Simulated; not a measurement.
# Ba2Cd: stress in a strained cell

Ba2Cd is deformed so: equal xx and yy strain of +1 %. What stress and forces result, by LAPW, PAW and all-electron datasets made for the crystal?

Method: DFT PBEsol, scalar-relativistic.

**1. The system as given**

Symmetry: I4/mmm, No. 139, tetragonal system. Conventional cell: a = 4.272 Å, b = 4.272 Å, c = 15.200 Å, α = 90.00°, β = 90.00°, γ = 90.00°. Around Ba (site symmetry 4mm) lie 4 Cd at 3.61 Å and 1 Ba at 3.95 Å. Cd (site symmetry 4/mmm) is surrounded by 8 Ba at 3.61 Å.

As a file:

```
Ba Cd
1.0
    -2.13600    2.13600    7.60000
     2.13600   -2.13600    7.60000
     2.13600    2.13600   -7.60000
Ba Cd
2 1
Direct
  0.37000 0.37000 0.00000
  0.63000 0.63000 0.00000
  0.00000 0.00000 0.00000
```

Atoms are numbered in the order of the input: Ba1, Ba2, Cd3.

**2. After the deformation**

Space group I4/mmm before, I4/mmm after.

**3. LAPW, all electrons**

The input, input.yaml:

```yaml
crystal:
  lattice:
    - [-2.15736, 2.15736, 7.6]
    - [2.15736, -2.15736, 7.6]
    - [2.15736, 2.15736, -7.6]
  atoms:
    - { symbol: Ba, position: [0.37, 0.37, 0.0] }
    - { symbol: Ba, position: [0.63, 0.63, 0.0] }
    - { symbol: Cd, position: [0.0, 0.0, 0.0] }
kpoints:
  mp_grid: { grid: [14, 14, 14] }
  band_path:
    path:
      - [0.0, 0.0, 0.0]
      - [0.0, 0.0, 0.5]
      - [0.25, 0.25, 0.25]
      - [0.0, 0.5, 0.0]
      - [0.0, 0.0, 0.0]
      - [0.5, 0.5, -0.5]
      - [0.2701445731, 0.7298554269, -0.2701445731]
      - [-0.2701445731, 0.2701445731, 0.2701445731]
      - [0.0, 0.0, 0.0]
    npoints: 5
scf:
  occupations: { method: fermi_dirac, width: 0.05 }
hamiltonian:
  xc: pbesol
  pseudopotentials: { kind: all_electron, lapw: { basis_error: 0.0005 } }
output:
  forces: true
  stress: true
  eigenvalues: true
```

Started as:

```bash
> dft run input.yaml --threads 1 --pin off --max-ram 4096MiB --backend cpu --events-out ev --progress --plain --runs-dir out
```

Output (excerpt; [...] marks lines left out):

```text
LAPW: plane waves up to 5.955 Å⁻¹, error target 5.0e-4 eV per atom; small_component_spin mean_spin; Cd in spheres of 1.887 Å, 20 of its electrons in bands, Dirac shells []; Ba in spheres of 1.748 Å, 28 of its electrons in bands, Dirac shells []
[...]
Pseudopotentials: kind: all_electron
Pseudopotential: Ba, LAPW, valence charge 28, Koelling and Harmon's equation, gaussian nucleus
Pseudopotential: Cd, LAPW, valence charge 20, Koelling and Harmon's equation, gaussian nucleus
Functional definition: PBEsol
[...]
Crystal: 3 atoms, lattice volume = 141.488 Å³
Basis set: ecut = 135.10150172714197 eV, 487 PW (Γ), FFT grids on a1+a3, a2+a3, a3, exchange–correlation at level 2
Bands: 46, of which v1, the nominal top of the filled ones, is band 38 counted from 1 (37 counted from 0)
Symmetry: 16 space group operations
Space group: I4/mmm (ITA 139), of the structure as read, at distance tolerance 5.2e-5 Å
k-points: 244 of 2744
[...]
SCF iter   1: F=—  HF=-594736.686518 eV  |F-HF|=—  |Δ(HF+E_count)|=         —  Δρ=6.83e-3  dr2=4.89e-1  ethr=6.43e-4  ⟨swp⟩=2.7  Hψ=72913  notcnv=0
[...]
the basis was enlarged: its passes take 228.9 KiB over the memory plan, 1 of 1 planned eigensolver slots
[...]
SCF iter  11: F=-594736.479383 eV  HF=-594736.479383 eV  |F-HF|=1.02e-8  |Δ(HF+E_count)|=   2.49e-8  Δρ=2.54e-6  dr2=2.38e-8  ethr=2.67e-10  ⟨swp⟩=2.0  Hψ=36756  notcnv=0
[...]
the search or the solves at the SCF's close seem to have found levels that the self-consistency loop had missed (the run counts 4). By its estimate they hold under 1e-12 electrons; where the run keeps them, the occupations were computed again with them
NSCF: frozen V_eff on 41 k-points
SCF converged after 11 iterations
Free energy (F): -594736.479383 eV
[...]
E sigma→0 (E₀):  -594736.465646 eV
Entropy (-TS):   -0.027474 eV (-9.158 meV/atom)
Fermi energy:    9.030232 eV
[...]
--- Forces (eV/Å), atoms counted from 1 ---
  atom   1  Ba     0.00000000     0.00000000     0.01740124
  atom   2  Ba     0.00000000     0.00000000    -0.01740124
  atom   3  Cd     0.00000000    -0.00000000    -0.00000000
[...]
--- Stress (GPa, compression-positive) ---
       -1.195171       0.000000      -0.000000
        0.000000      -1.195171      -0.000000
       -0.000000      -0.000000      -0.905203
  P = ⅓ Tr σ = -1.0985 GPa (-10.985 kbar)
--- Band table (eV; the first three rows and the last of 244) ---
[...]
```

Run time: 3.5 min. Hardware: 1 thread of Arm Neoverse V1, shared host; peak memory 1.3 GiB.

Read from it: pressure -1.10 GPa; no gap; largest force 0.017 eV/Å.

**4. Frozen-core PAW**

The input, input.yaml:

```yaml
crystal:
  lattice:
    - [-2.15736, 2.15736, 7.6]
    - [2.15736, -2.15736, 7.6]
    - [2.15736, 2.15736, -7.6]
  atoms:
    - { symbol: Ba, position: [0.37, 0.37, 0.0] }
    - { symbol: Ba, position: [0.63, 0.63, 0.0] }
    - { symbol: Cd, position: [0.0, 0.0, 0.0] }
kpoints:
  mp_grid: { grid: [14, 14, 14] }
scf:
  occupations: { method: fermi_dirac, width: 0.05 }
hamiltonian:
  xc: pbesol
  pseudopotentials: { kind: paw }
output:
  forces: true
  stress: true
  eigenvalues: true
  efg: { contact_densities: true }
```

Started as:

```bash
> dft run input.yaml --threads 1 --pin off --max-ram 4096MiB --backend cpu --events-out ev --progress --plain --runs-dir out
```

Output (excerpt; [...] marks lines left out):

```text
[...]
Cd, Ba: output.efg is read without spin–orbit coupling, which moves field gradients at and beside such atoms by some per cent and up to a factor of two; PAW files take it under magnetization.noncollinear and magnetization.spin_orbit
[...]
Pseudopotentials: kind: paw
Pseudopotential: Ba, paw, valence charge 10, recommended cutoff 420 eV (normal)
Pseudopotential: Cd, paw, valence charge 20, recommended cutoff 420 eV (normal)
[... 1 set-up line as earlier in the session ...]
[...]
Crystal: 3 atoms, lattice volume = 141.488 Å³
Basis set: ecut = 420 eV, 2745 PW (Γ), FFT grids on a1+a3, a2+a3, a3, exchange–correlation on 60×60×120 points (8 copies of the dense FFT grid, shifted against one another)
Bands: 24, of which v1, the nominal top of the filled ones, is band 20 counted from 1 (19 counted from 0)
[... 1 set-up line as earlier in the session ...]
[...]
  atom   2  Ba    -0.00000000     0.00000000    -0.01720662
  atom   3  Cd    -0.00000000    -0.00000000     0.00000000
[...]
--- Stress (GPa, compression-positive) ---
       -1.195945       0.000000       0.000000
        0.000000      -1.195945       0.000000
        0.000000       0.000000      -0.905278
  P = ⅓ Tr σ = -1.0991 GPa (-10.991 kbar)
--- PAW observables at the nuclei: V_zz in 10²¹ V/m², potentials from the cell's mean, atoms counted from 1 ---
  atom   1  Ba V_zz =    +1.658015   η = 0.0000   by run symmetry: allowed
            electrostatic potential = -9620.376041 V   contact ρ = 2062672.784428 e/Å³
  atom   2  Ba V_zz =    +1.658015   η = 0.0000   by run symmetry: allowed
            electrostatic potential = -9620.376041 V   contact ρ = 2062672.784428 e/Å³
  atom   3  Cd V_zz =    +1.651334   η = 0.0000   by run symmetry: allowed
            electrostatic potential = -7703.957224 V   contact ρ = 1034459.831569 e/Å³
--- Band table (eV; the first three rows and the last of 244) ---
[... band rows left out ...]
[...]
```

Wall time 50 s (1 thread of Arm Neoverse V1, shared host); peak memory 0.82 GiB.

This run gives: pressure -1.10 GPa; no gap; largest force 0.017 eV/Å; Vzz Ba1 1.66 (η = 0.00), Cd3 1.65 (η = 0.00) (10²¹ V/m²).

**5. All-electron PAW on datasets made for the crystal**

Edit input.yaml of step 4 so:

```diff
@@ -15,3 +15,3 @@
   xc: pbesol
-  pseudopotentials: { kind: paw }
+  pseudopotentials: { kind: all_electron, datasets: crystal }
 output:
```

Started as:

```bash
> dft run input.yaml --threads 1 --pin off --max-ram 4096MiB --backend cpu --events-out ev --progress --plain --runs-dir out
```

Output (excerpt; [...] marks lines left out):

```text
[...]
band count auto-derived: 22 (N_el = 32.0; filled up to band 16; 20 by the electrons, moments and atoms)
Cd, Ba: output.efg is read without spin–orbit coupling, which moves field gradients at and beside such atoms by some per cent and up to a factor of two; PAW files take it under magnetization.noncollinear and magnetization.spin_orbit
[...]
[... 1 set-up line as earlier in the session ...]
Pseudopotential: Ba, paw, valence charge 10, recommended cutoff 240 eV (normal), Koelling and Harmon's equation, gaussian nucleus
Pseudopotential: Cd, paw, valence charge 12, recommended cutoff 240 eV (normal), Koelling and Harmon's equation, gaussian nucleus
[... 1 set-up line as earlier in the session ...]
[...]
Crystal: 3 atoms, lattice volume = 141.488 Å³
Basis set: ecut = 240 eV, 1199 PW (Γ), FFT grids on a1+a3, a2+a3, a3, exchange–correlation on 48×48×90 points (8 copies of the dense FFT grid, shifted against one another)
[...]
       -1.195513       0.000000      -0.000000
        0.000000      -1.195513      -0.000000
       -0.000000       0.000000      -0.905504
  P = ⅓ Tr σ = -1.0988 GPa (-10.988 kbar)
--- PAW observables at the nuclei: V_zz in 10²¹ V/m², potentials from the cell's mean, atoms counted from 1 ---
  atom   1  Ba V_zz =    +1.669914   η = 0.0000   by run symmetry: allowed
            electrostatic potential = -9618.079206 V   contact ρ = 2062290.194116 e/Å³
  atom   2  Ba V_zz =    +1.669914   η = 0.0000   by run symmetry: allowed
            electrostatic potential = -9618.079206 V   contact ρ = 2062290.194116 e/Å³
  atom   3  Cd V_zz =    +1.687743   η = 0.0000   by run symmetry: allowed
            electrostatic potential = -7702.052331 V   contact ρ = 1034429.987320 e/Å³
--- Band table (eV; the first three rows and the last of 244) ---
  k-point 0: bands = ["-19.6109", "-19.5686", "-5.0966", "-4.6030", "-4.6030", "-4.6025", "-4.6025", "-4.5607", "0.5815", "0.6345", "0.6406", "0.6506", "0.6506", "4.5188", "7.7378", "8.6821", "9.6620", "9.8756", "10.3215", "10.9746"]
[...]
```

Run time: 1.7 min. Hardware: 1 thread of Arm Neoverse V1, shared host; peak memory 1.7 GiB.

This run gives: pressure -1.10 GPa; no gap; largest force 0.017 eV/Å; Vzz Ba1 1.67 (η = 0.00), Cd3 1.69 (η = 0.00) (10²¹ V/m²).

**6. Stress and forces compared**

Stress (GPa, compression positive):

| method | xx | yy | zz | yz | xz | xy |
| --- | --- | --- | --- | --- | --- | --- |
| LAPW | -1.20 | -1.20 | -0.91 | 0.00 | 0.00 | 0.00 |
| PAW | -1.20 | -1.20 | -0.91 | 0.00 | 0.00 | 0.00 |
| crystal datasets | -1.20 | -1.20 | -0.91 | 0.00 | 0.00 | 0.00 |

Forces (eV/Å):

| atom | LAPW x | LAPW y | LAPW z | PAW x | PAW y | PAW z | crystal datasets x | crystal datasets y | crystal datasets z |
| --- | --- | --- | --- | --- | --- | --- | --- | --- | --- |
| Ba1 | 0.000 | 0.000 | 0.017 | 0.000 | 0.000 | 0.017 | 0.000 | 0.000 | 0.017 |
| Ba2 | 0.000 | 0.000 | -0.017 | 0.000 | 0.000 | -0.017 | 0.000 | 0.000 | -0.017 |
| Cd3 | 0.000 | 0.000 | 0.000 | 0.000 | 0.000 | 0.000 | 0.000 | 0.000 | 0.000 |

```
          method  pressure (GPa)  largest force (eV/Å)  Vzz Ba1 (10²¹ V/m²)  Vzz Cd3 (10²¹ V/m²)  SCF cycles, by the record's count
            LAPW           -1.10                 0.017                    –                    –                                 11
             PAW           -1.10                 0.017                 1.66                 1.65                                  6
crystal datasets           -1.10                 0.017                 1.67                 1.69                                 10
```

**7. What came out**

| quantity | value |
| --- | --- |
| pressure | LAPW -1.10, PAW -1.10, crystal datasets -1.10 GPa |
| largest shear or deviatoric stress (LAPW) | 0.19 GPa |

The largest part of the stress beyond the pressure is 0.19 GPa in size, in the zz component; the atoms are carried along and not relaxed. No run of the undeformed cell stands beside it, so pressure and stress hold what the given cell had before the change, as far as its symmetry allows. PAW: stress within 0.01 GPa of LAPW. Crystal datasets: stress within 0.01 GPa of LAPW. Spin-orbit coupling is left out, though the cell holds Ba; in elements this heavy it can shift bands and gaps by tenths of an eV.
